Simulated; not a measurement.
# Ge2H3 (doublet): PBE, r2SCAN, PBE0, B3LYP, CAM-B3LYP over a scan of the distance Ge1–Ge2, cc-pVTZ

How well do these functionals follow the top wave-function level for Ge2H3 (doublet) over a scan of the distance Ge1–Ge2?

Computed with an electronic-structure code, Gaussian basis. Level: cc-pVTZ, all electrons in the functionals.

The runs, in order: PBE, r2SCAN, PBE0, B3LYP, CAM-B3LYP, at 2.257 Å; 2.489 Å; 2.719 Å; 3.481 Å; 4.697 Å; 6.628 Å.

3 further runs of the same task are left out: 1 for a known fault of the program, 2 that didn't finish. Runs told in other sessions of the task aren't counted.

### Step 1. What is computed

The geometry derives from a PBE0/def2-TZVP stationary point (not a proven minimum). One bond is set to the value named and the two fragments are kept rigid. No spin-orbit coupling is included. The filled d shell of Ge may be among the frozen orbitals whatever the setting's name suggests.

5 atoms, charge 0, spin multiplicity 2.

Atoms are counted from 1 here; the program's logs count them from 0.

Bond lengths: Ge1–Ge2 2.489 Å, Ge1–H3 1.550 Å, Ge1–H4 1.544 Å, Ge1–H5 1.544 Å. Angles: Ge2–Ge1–H3 104.2°, Ge2–Ge1–H4 115.6°, Ge2–Ge1–H5 115.6°, H3–Ge1–H4 106.7°, H3–Ge1–H5 106.7°, H4–Ge1–H5 107.3°.

No dispersion term is added. B3LYP takes the VWN-RPA correlation.

The geometry shown and the zero of energy belong to the point 2.489 Å. The yardstick, UCCSDT(Q), and other wave-function levels (R restricted, U unrestricted, valence and pair active spaces) come from earlier runs.

### Step 2. PBE, 2.257 Å

Input file in.yaml:

```yaml
crystal:
  periodic: [false, false, false]
  atoms:
    - {symbol: Ge, position_ang: [-0.001962, 0.000000, 1.093842]}
    - {symbol: Ge, position_ang: [-0.001410, 0.000000, -1.163158]}
    - {symbol: H, position_ang: [1.500260, -0.000013, 1.474500]}
    - {symbol: H, position_ang: [-0.628620, 1.243483, 1.760487]}
    - {symbol: H, position_ang: [-0.628643, -1.243469, 1.760488]}
basis:
  gaussian: {orbitals: cc-pVTZ}
magnetization: {spin_polarized: true, initial_magnetization: 1}
hamiltonian: {xc: {name: PBE}}
output: {orbitals: {seedname: orbitals}}
```

Launch:

```console
dft run in.yaml --threads 2 --pin off --events-out ev --progress --plain --max-ram 16896MiB --backend cuda --devices 0, --max-vram 18GiB
```

Standard output, shortened:

```text
Functional definition: PBE
  name "PBE"
  cite "Perdew, Burke & Ernzerhof, Phys. Rev. Lett. 77, 3865 (1996) doi:10.1103/PhysRevLett.77.3865"
  parent pbe
[...]
894 factors; their error is unknown
[...]
mean field -113068.12117262 eV, -4155.1768127685 hartree, gradient 4.6e-6 eV, S^2 0.752892; 6 other end points of the search recorded, 0 dependent functions left out
reference -113068.12120890 eV, -4155.1768141020 hartree; 34, 33 occupied and 94, 95 virtual orbitals, 894 factors
Total energy: -113068.12120890 eV, -4155.1768141020 hartree
```

Run time: 5 s. Hardware: 1 × H100 (card shared with other runs) with 2 threads of AMD EPYC 7R13, shared host; peak host memory 0.82 GiB.

From the report: ⟨S²⟩ of the determinant 0.753 (pure doublet: 0.75).

### Step 3. PBE, 2.489 Å

Input file in.yaml:

```yaml
crystal:
  periodic: [false, false, false]
  atoms:
    - {symbol: Ge, position_ang: [-0.001989, 0.000001, 1.207499]}
    - {symbol: Ge, position_ang: [-0.001381, -0.000001, -1.281547]}
    - {symbol: H, position_ang: [1.500233, -0.000013, 1.588157]}
    - {symbol: H, position_ang: [-0.628647, 1.243483, 1.874144]}
    - {symbol: H, position_ang: [-0.628670, -1.243469, 1.874145]}
basis:
  gaussian: {orbitals: cc-pVTZ}
magnetization: {spin_polarized: true, initial_magnetization: 1}
hamiltonian: {xc: {name: PBE}}
output: {orbitals: {seedname: orbitals}}
```

Same command.

Standard output, shortened:

```text
Functional definition: PBE
  name "PBE"
  cite "Perdew, Burke & Ernzerhof, Phys. Rev. Lett. 77, 3865 (1996) doi:10.1103/PhysRevLett.77.3865"
  parent pbe
[...]
894 factors; their error is unknown
[...]
mean field -113068.42190197 eV, -4155.1878643684 hartree, gradient 7.7e-6 eV, S^2 0.752979; 6 other end points of the search recorded, 0 dependent functions left out
reference -113068.42193895 eV, -4155.1878657275 hartree; 34, 33 occupied and 94, 95 virtual orbitals, 894 factors
Total energy: -113068.42193895 eV, -4155.1878657275 hartree
```

It took 4.6 s on 1 × H100 (card shared with other runs) with 2 threads of AMD EPYC 7R13, shared host; peak host memory 0.82 GiB.

From the report: ⟨S²⟩ of the determinant 0.753 (pure doublet: 0.75).

### Step 4. PBE, 2.719 Å

Input file in.yaml:

```yaml
crystal:
  periodic: [false, false, false]
  atoms:
    - {symbol: Ge, position_ang: [-0.002017, 0.000001, 1.320132]}
    - {symbol: Ge, position_ang: [-0.001353, -0.000001, -1.398868]}
    - {symbol: H, position_ang: [1.500205, -0.000013, 1.700790]}
    - {symbol: H, position_ang: [-0.628675, 1.243483, 1.986777]}
    - {symbol: H, position_ang: [-0.628698, -1.243469, 1.986778]}
basis:
  gaussian: {orbitals: cc-pVTZ}
magnetization: {spin_polarized: true, initial_magnetization: 1}
hamiltonian: {xc: {name: PBE}}
output: {orbitals: {seedname: orbitals}}
```

Same command.

Standard output, shortened:

```text
Functional definition: PBE
  name "PBE"
  cite "Perdew, Burke & Ernzerhof, Phys. Rev. Lett. 77, 3865 (1996) doi:10.1103/PhysRevLett.77.3865"
  parent pbe
[...]
894 factors; their error is unknown
[...]
mean field -113068.29869783 eV, -4155.1833366998 hartree, gradient 6.0e-6 eV, S^2 0.753482; 9 other end points of the search recorded, 0 dependent functions left out
reference -113068.29873554 eV, -4155.1833380855 hartree; 34, 33 occupied and 94, 95 virtual orbitals, 894 factors
Total energy: -113068.29873554 eV, -4155.1833380855 hartree
```

Wall time 8 s (1 × H100 (card shared with other runs) with 2 threads of AMD EPYC 7R13, shared host); peak host memory 0.82 GiB.

From the report: ⟨S²⟩ of the determinant 0.753 (pure doublet: 0.75).

From 2.489 Å: +0.123 eV.

### Step 5. PBE, 3.481 Å

Input file in.yaml:

```yaml
crystal:
  periodic: [false, false, false]
  atoms:
    - {symbol: Ge, position_ang: [-0.002108, 0.000001, 1.693363]}
    - {symbol: Ge, position_ang: [-0.001258, -0.000001, -1.787636]}
    - {symbol: H, position_ang: [1.500114, -0.000013, 2.074021]}
    - {symbol: H, position_ang: [-0.628766, 1.243483, 2.360008]}
    - {symbol: H, position_ang: [-0.628789, -1.243469, 2.360009]}
basis:
  gaussian: {orbitals: cc-pVTZ}
magnetization: {spin_polarized: true, initial_magnetization: 1}
hamiltonian: {xc: {name: PBE}}
output: {orbitals: {seedname: orbitals}}
```

The command is unchanged.

Standard output, shortened:

```text
Functional definition: PBE
  name "PBE"
  cite "Perdew, Burke & Ernzerhof, Phys. Rev. Lett. 77, 3865 (1996) doi:10.1103/PhysRevLett.77.3865"
  parent pbe
[...]
894 factors; their error is unknown
[...]
mean field -113067.16962256 eV, -4155.1418439488 hartree, gradient 8.8e-6 eV, S^2 0.772957; 11 other end points of the search recorded, 0 dependent functions left out
reference -113067.16966287 eV, -4155.1418454304 hartree; 34, 33 occupied and 94, 95 virtual orbitals, 894 factors
Total energy: -113067.16966287 eV, -4155.1418454304 hartree
```

It took 6 s on 1 × H100 (card shared with other runs) with 2 threads of AMD EPYC 7R13, shared host; peak host memory 0.83 GiB.

From the report: ⟨S²⟩ of the determinant 0.773 (pure doublet: 0.75).

From 2.489 Å: +1.252 eV.

### Step 6. PBE, 4.697 Å

Input file in.yaml:

```yaml
crystal:
  periodic: [false, false, false]
  atoms:
    - {symbol: Ge, position_ang: [-0.050006, 0.000000, 0.596610]}
    - {symbol: Ge, position_ang: [-0.048859, 0.000000, -4.100390]}
    - {symbol: H, position_ang: [1.452216, -0.000013, 0.977268]}
    - {symbol: H, position_ang: [-0.676664, 1.243482, 1.263255]}
    - {symbol: H, position_ang: [-0.676687, -1.243470, 1.263256]}
basis:
  gaussian: {orbitals: cc-pVTZ}
magnetization: {spin_polarized: true, initial_magnetization: 1}
hamiltonian: {xc: {name: PBE}}
output: {orbitals: {seedname: orbitals}}
```

The command is unchanged.

Standard output, shortened:

```text
Functional definition: PBE
  name "PBE"
  cite "Perdew, Burke & Ernzerhof, Phys. Rev. Lett. 77, 3865 (1996) doi:10.1103/PhysRevLett.77.3865"
  parent pbe
[...]
894 factors; their error is unknown
[...]
mean field -113066.16643923 eV, -4155.1049776415 hartree, gradient 8.7e-6 eV, S^2 1.518735; 14 other end points of the search recorded, 0 dependent functions left out
reference -113066.16648470 eV, -4155.1049793124 hartree; 34, 33 occupied and 94, 95 virtual orbitals, 894 factors
Total energy: -113066.16648470 eV, -4155.1049793124 hartree
```

Wall time 9 s (1 × H100 (card shared with other runs) with 2 threads of AMD EPYC 7R13, shared host); peak host memory 0.85 GiB.

From the report: ⟨S²⟩ of the determinant 1.519 (pure doublet: 0.75). The determinant of PBE (⟨S²⟩ 1.52) is far from a pure spin state, so its energy mixes those of several spin states; that is harmless only where they are near-degenerate.

From 2.489 Å: +2.255 eV.

### Step 7. PBE, 6.628 Å

Input file in.yaml:

```yaml
crystal:
  periodic: [false, false, false]
  atoms:
    - {symbol: Ge, position_ang: [-0.050100, 0.000000, 0.982810]}
    - {symbol: Ge, position_ang: [-0.048481, 0.000000, -5.645190]}
    - {symbol: H, position_ang: [1.452122, -0.000013, 1.363468]}
    - {symbol: H, position_ang: [-0.676758, 1.243482, 1.649455]}
    - {symbol: H, position_ang: [-0.676781, -1.243470, 1.649456]}
basis:
  gaussian: {orbitals: cc-pVTZ}
magnetization: {spin_polarized: true, initial_magnetization: 1}
hamiltonian: {xc: {name: PBE}}
output: {orbitals: {seedname: orbitals}}
```

The command is unchanged.

Standard output, shortened:

```text
Functional definition: PBE
  name "PBE"
  cite "Perdew, Burke & Ernzerhof, Phys. Rev. Lett. 77, 3865 (1996) doi:10.1103/PhysRevLett.77.3865"
  parent pbe
[...]
894 factors; their error is unknown
[...]
mean field -113066.01195363 eV, -4155.0993004005 hartree, gradient 6.1e-7 eV, S^2 1.741458; 17 other end points of the search recorded, 0 dependent functions left out
reference -113066.01200308 eV, -4155.0993022177 hartree; 34, 33 occupied and 94, 95 virtual orbitals, 894 factors
Total energy: -113066.01200308 eV, -4155.0993022177 hartree
```

It took 14 s on 1 × H100 (card shared with other runs) with 2 threads of AMD EPYC 7R13, shared host; peak host memory 0.83 GiB.

From the report: ⟨S²⟩ of the determinant 1.741 (pure doublet: 0.75). The determinant of PBE (⟨S²⟩ 1.74) is far from a pure spin state, so its energy mixes those of several spin states; that is harmless only where they are near-degenerate.

From 2.489 Å: +2.410 eV.

### Step 8. r2SCAN, 2.257 Å

Input file in.yaml:

```yaml
crystal:
  periodic: [false, false, false]
  atoms:
    - {symbol: Ge, position_ang: [-0.001962, 0.000000, 1.093842]}
    - {symbol: Ge, position_ang: [-0.001410, 0.000000, -1.163158]}
    - {symbol: H, position_ang: [1.500260, -0.000013, 1.474500]}
    - {symbol: H, position_ang: [-0.628620, 1.243483, 1.760487]}
    - {symbol: H, position_ang: [-0.628643, -1.243469, 1.760488]}
basis:
  gaussian: {orbitals: cc-pVTZ}
magnetization: {spin_polarized: true, initial_magnetization: 1}
hamiltonian: {xc: {name: r2SCAN}}
output: {forces: true}
```

The command is unchanged.

Standard output:

```text
Functional definition: r2SCAN
  name "r2SCAN"
  cite "Furness, Kaplan, Ning, Perdew & Sun, J. Phys. Chem. Lett. 11, 8208 (2020) doi:10.1021/acs.jpclett.0c02405"
  cite "Furness, Kaplan, Ning, Perdew & Sun, J. Phys. Chem. Lett. 11, 9248 (2020) doi:10.1021/acs.jpclett.0c03077"
  parent r2scan
  parameter k0 = 0.174
  parameter k1 = 0.065
  parameter a1 = 4.9479
  exchange = r2scan_x(k0 = k0, k1 = k1, a1 = a1)
  correlation = r2scan_c
894 factors; their error is unknown
mean field evaluation 1: about -113083.8485 eV, gradient 1.4e1 eV
mean field evaluation 2: about -113083.8466 eV, gradient 1.3e1 eV
mean field evaluation 4: about -113084.8709 eV, gradient 6.3e-1 eV
mean field evaluation 8: about -113084.8696 eV, gradient 9.7e-2 eV
mean field evaluation 16: about -113084.8697 eV, gradient 9.7e-4 eV
mean field evaluation 32: about -113084.7752 eV, gradient 1.7e-1 eV
mean field -113084.86967696 eV, -4155.7923089506 hartree, gradient 2.2e-6 eV, S^2 0.756642; 6 other end points of the search recorded, 0 dependent functions left out
the calculation of the forces begins
reference -113084.86969119 eV, -4155.7923094735 hartree; 34, 33 occupied and 94, 95 virtual orbitals, 894 factors
Total energy: -113084.86969119 eV, -4155.7923094735 hartree
Atom 0 at    -0.001962     0.000000     1.093842 Å, force    -0.158436     0.000002     2.448533 eV/Å
Atom 1 at    -0.001410     0.000000    -1.163158 Å, force     0.094773    -0.000002    -2.609538 eV/Å
Atom 2 at     1.500260    -0.000013     1.474500 Å, force    -0.062726     0.000001    -0.024044 eV/Å
Atom 3 at    -0.628620     1.243483     1.760487 Å, force     0.063194    -0.071564     0.092524 eV/Å
Atom 4 at    -0.628643    -1.243469     1.760488 Å, force     0.063195     0.071563     0.092524 eV/Å
Dipole moment:    -0.023580     0.000000     0.002124 e Å
```

It took 6.5 s on 1 × H100 (card shared with other runs) with 2 threads of AMD EPYC 7R13, shared host; peak host memory 0.86 GiB.

From the report: ⟨S²⟩ of the determinant 0.757 (pure doublet: 0.75).

### Step 9. r2SCAN, 2.489 Å

Input file in.yaml:

```yaml
crystal:
  periodic: [false, false, false]
  atoms:
    - {symbol: Ge, position_ang: [-0.001989, 0.000001, 1.207499]}
    - {symbol: Ge, position_ang: [-0.001381, -0.000001, -1.281547]}
    - {symbol: H, position_ang: [1.500233, -0.000013, 1.588157]}
    - {symbol: H, position_ang: [-0.628647, 1.243483, 1.874144]}
    - {symbol: H, position_ang: [-0.628670, -1.243469, 1.874145]}
basis:
  gaussian: {orbitals: cc-pVTZ}
magnetization: {spin_polarized: true, initial_magnetization: 1}
hamiltonian: {xc: {name: r2SCAN}}
```

The command is unchanged.

Standard output, shortened:

```text
Functional definition: r2SCAN
  name "r2SCAN"
  cite "Furness, Kaplan, Ning, Perdew & Sun, J. Phys. Chem. Lett. 11, 8208 (2020) doi:10.1021/acs.jpclett.0c02405"
  cite "Furness, Kaplan, Ning, Perdew & Sun, J. Phys. Chem. Lett. 11, 9248 (2020) doi:10.1021/acs.jpclett.0c03077"
  parent r2scan
[...]
894 factors; their error is unknown
[...]
mean field -113085.12185020 eV, -4155.8015761463 hartree, gradient 7.7e-6 eV, S^2 0.756321; 6 other end points of the search recorded, 0 dependent functions left out
reference -113085.12186474 eV, -4155.8015766806 hartree; 34, 33 occupied and 94, 95 virtual orbitals, 894 factors
Total energy: -113085.12186474 eV, -4155.8015766806 hartree
```

Wall time 6.5 s (1 × H100 (card shared with other runs) with 2 threads of AMD EPYC 7R13, shared host); peak host memory 0.85 GiB.

From the report: ⟨S²⟩ of the determinant 0.756 (pure doublet: 0.75).

### Step 10. r2SCAN, 2.719 Å

Input file in.yaml:

```yaml
crystal:
  periodic: [false, false, false]
  atoms:
    - {symbol: Ge, position_ang: [-0.002017, 0.000001, 1.320132]}
    - {symbol: Ge, position_ang: [-0.001353, -0.000001, -1.398868]}
    - {symbol: H, position_ang: [1.500205, -0.000013, 1.700790]}
    - {symbol: H, position_ang: [-0.628675, 1.243483, 1.986777]}
    - {symbol: H, position_ang: [-0.628698, -1.243469, 1.986778]}
basis:
  gaussian: {orbitals: cc-pVTZ}
magnetization: {spin_polarized: true, initial_magnetization: 1}
hamiltonian: {xc: {name: r2SCAN}}
output: {forces: true}
```

Same command.

Standard output:

```text
Functional definition: r2SCAN
  name "r2SCAN"
  cite "Furness, Kaplan, Ning, Perdew & Sun, J. Phys. Chem. Lett. 11, 8208 (2020) doi:10.1021/acs.jpclett.0c02405"
  cite "Furness, Kaplan, Ning, Perdew & Sun, J. Phys. Chem. Lett. 11, 9248 (2020) doi:10.1021/acs.jpclett.0c03077"
  parent r2scan
  parameter k0 = 0.174
  parameter k1 = 0.065
  parameter a1 = 4.9479
  exchange = r2scan_x(k0 = k0, k1 = k1, a1 = a1)
  correlation = r2scan_c
894 factors; their error is unknown
mean field evaluation 1: about -113083.6125 eV, gradient 1.5e1 eV
mean field evaluation 2: about -113081.8011 eV, gradient 1.9e1 eV
mean field evaluation 4: about -113084.9513 eV, gradient 1.2e0 eV
mean field evaluation 8: about -113084.9594 eV, gradient 2.2e-2 eV
mean field evaluation 16: about -113084.9533 eV, gradient 1.1e-4 eV
mean field evaluation 32: about -113084.7593 eV, gradient 3.6e0 eV
mean field evaluation 64: about -113084.9513 eV, gradient 6.1e-2 eV
mean field -113084.95329336 eV, -4155.7953817966 hartree, gradient 5.1e-6 eV, S^2 0.756858; 7 other end points of the search recorded, 0 dependent functions left out
the calculation of the forces begins
reference -113084.95330819 eV, -4155.7953823418 hartree; 34, 33 occupied and 94, 95 virtual orbitals, 894 factors
Total energy: -113084.95330819 eV, -4155.7953823418 hartree
Atom 0 at    -0.002017     0.000001     1.320132 Å, force     0.079260    -0.000001    -1.031218 eV/Å
Atom 1 at    -0.001353    -0.000001    -1.398868 Å, force    -0.031586     0.000001     1.224541 eV/Å
Atom 2 at     1.500205    -0.000013     1.700790 Å, force    -0.110728     0.000001    -0.017003 eV/Å
Atom 3 at    -0.628675     1.243483     1.986777 Å, force     0.031526    -0.067524    -0.088160 eV/Å
Atom 4 at    -0.628698    -1.243469     1.986778 Å, force     0.031527     0.067523    -0.088160 eV/Å
Dipole moment:    -0.024739     0.000000    -0.214338 e Å
```

Run time: 4 s. Hardware: 1 × H100 (card shared with other runs) with 2 threads of AMD EPYC 7R13, shared host; peak host memory 0.86 GiB.

From the report: ⟨S²⟩ of the determinant 0.757 (pure doublet: 0.75).

From 2.489 Å: +0.169 eV.

### Step 11. r2SCAN, 3.481 Å

Input file in.yaml:

```yaml
crystal:
  periodic: [false, false, false]
  atoms:
    - {symbol: Ge, position_ang: [-0.002108, 0.000001, 1.693363]}
    - {symbol: Ge, position_ang: [-0.001258, -0.000001, -1.787636]}
    - {symbol: H, position_ang: [1.500114, -0.000013, 2.074021]}
    - {symbol: H, position_ang: [-0.628766, 1.243483, 2.360008]}
    - {symbol: H, position_ang: [-0.628789, -1.243469, 2.360009]}
basis:
  gaussian: {orbitals: cc-pVTZ}
magnetization: {spin_polarized: true, initial_magnetization: 1}
hamiltonian: {xc: {name: r2SCAN}}
```

The command is unchanged.

Standard output, shortened:

```text
Functional definition: r2SCAN
  name "r2SCAN"
  cite "Furness, Kaplan, Ning, Perdew & Sun, J. Phys. Chem. Lett. 11, 8208 (2020) doi:10.1021/acs.jpclett.0c02405"
  cite "Furness, Kaplan, Ning, Perdew & Sun, J. Phys. Chem. Lett. 11, 9248 (2020) doi:10.1021/acs.jpclett.0c03077"
  parent r2scan
[...]
894 factors; their error is unknown
[...]
mean field -113083.71473633 eV, -4155.7498656654 hartree, gradient 3.7e-6 eV, S^2 0.847124; 13 other end points of the search recorded, 0 dependent functions left out
reference -113083.71475215 eV, -4155.7498662465 hartree; 34, 33 occupied and 94, 95 virtual orbitals, 894 factors
Total energy: -113083.71475215 eV, -4155.7498662465 hartree
```

Run time: 17 s. Hardware: 1 × H100 (card shared with other runs) with 2 threads of AMD EPYC 7R13, shared host; peak host memory 0.86 GiB.

From the report: ⟨S²⟩ of the determinant 0.847 (pure doublet: 0.75).

From 2.489 Å: +1.407 eV.

### Step 12. r2SCAN, 4.697 Å

Input file in.yaml:

```yaml
crystal:
  periodic: [false, false, false]
  atoms:
    - {symbol: Ge, position_ang: [-0.050006, 0.000000, 0.596610]}
    - {symbol: Ge, position_ang: [-0.048859, 0.000000, -4.100390]}
    - {symbol: H, position_ang: [1.452216, -0.000013, 0.977268]}
    - {symbol: H, position_ang: [-0.676664, 1.243482, 1.263255]}
    - {symbol: H, position_ang: [-0.676687, -1.243470, 1.263256]}
basis:
  gaussian: {orbitals: cc-pVTZ}
magnetization: {spin_polarized: true, initial_magnetization: 1}
hamiltonian: {xc: {name: r2SCAN}}
```

Launched as before.

Standard output, shortened:

```text
Functional definition: r2SCAN
  name "r2SCAN"
  cite "Furness, Kaplan, Ning, Perdew & Sun, J. Phys. Chem. Lett. 11, 8208 (2020) doi:10.1021/acs.jpclett.0c02405"
  cite "Furness, Kaplan, Ning, Perdew & Sun, J. Phys. Chem. Lett. 11, 9248 (2020) doi:10.1021/acs.jpclett.0c03077"
  parent r2scan
[...]
894 factors; their error is unknown
[...]
mean field -113082.88783960 eV, -4155.7194777709 hartree, gradient 8.0e-7 eV, S^2 1.646374; 13 other end points of the search recorded, 0 dependent functions left out
reference -113082.88785704 eV, -4155.7194784120 hartree; 34, 33 occupied and 94, 95 virtual orbitals, 894 factors
Total energy: -113082.88785704 eV, -4155.7194784120 hartree
```

Wall time 14 s (1 × H100 (card shared with other runs) with 2 threads of AMD EPYC 7R13, shared host); peak host memory 0.86 GiB.

From the report: ⟨S²⟩ of the determinant 1.646 (pure doublet: 0.75). The determinant of r2SCAN (⟨S²⟩ 1.65) is far from a pure spin state, so its energy mixes those of several spin states; that is harmless only where they are near-degenerate.

From 2.489 Å: +2.234 eV.

### Step 13. r2SCAN, 6.628 Å

Input file in.yaml:

```yaml
crystal:
  periodic: [false, false, false]
  atoms:
    - {symbol: Ge, position_ang: [-0.050100, 0.000000, 0.982810]}
    - {symbol: Ge, position_ang: [-0.048481, 0.000000, -5.645190]}
    - {symbol: H, position_ang: [1.452122, -0.000013, 1.363468]}
    - {symbol: H, position_ang: [-0.676758, 1.243482, 1.649455]}
    - {symbol: H, position_ang: [-0.676781, -1.243470, 1.649456]}
basis:
  gaussian: {orbitals: cc-pVTZ}
magnetization: {spin_polarized: true, initial_magnetization: 1}
hamiltonian: {xc: {name: r2SCAN}}
```

The command is unchanged.

Standard output, shortened:

```text
Functional definition: r2SCAN
  name "r2SCAN"
  cite "Furness, Kaplan, Ning, Perdew & Sun, J. Phys. Chem. Lett. 11, 8208 (2020) doi:10.1021/acs.jpclett.0c02405"
  cite "Furness, Kaplan, Ning, Perdew & Sun, J. Phys. Chem. Lett. 11, 9248 (2020) doi:10.1021/acs.jpclett.0c03077"
  parent r2scan
[...]
894 factors; their error is unknown
[...]
mean field -113082.78236570 eV, -4155.7156016764 hartree, gradient 3.0e-6 eV, S^2 1.756400; 14 other end points of the search recorded, 0 dependent functions left out
reference -113082.78238541 eV, -4155.7156024008 hartree; 34, 33 occupied and 94, 95 virtual orbitals, 894 factors
Total energy: -113082.78238541 eV, -4155.7156024008 hartree
```

Wall time 15 s (1 × H100 (card shared with other runs) with 2 threads of AMD EPYC 7R13, shared host); peak host memory 0.87 GiB.

From the report: ⟨S²⟩ of the determinant 1.756 (pure doublet: 0.75). The determinant of r2SCAN (⟨S²⟩ 1.76) is far from a pure spin state, so its energy mixes those of several spin states; that is harmless only where they are near-degenerate.

From 2.489 Å: +2.339 eV.

[end of part 1 of 3]
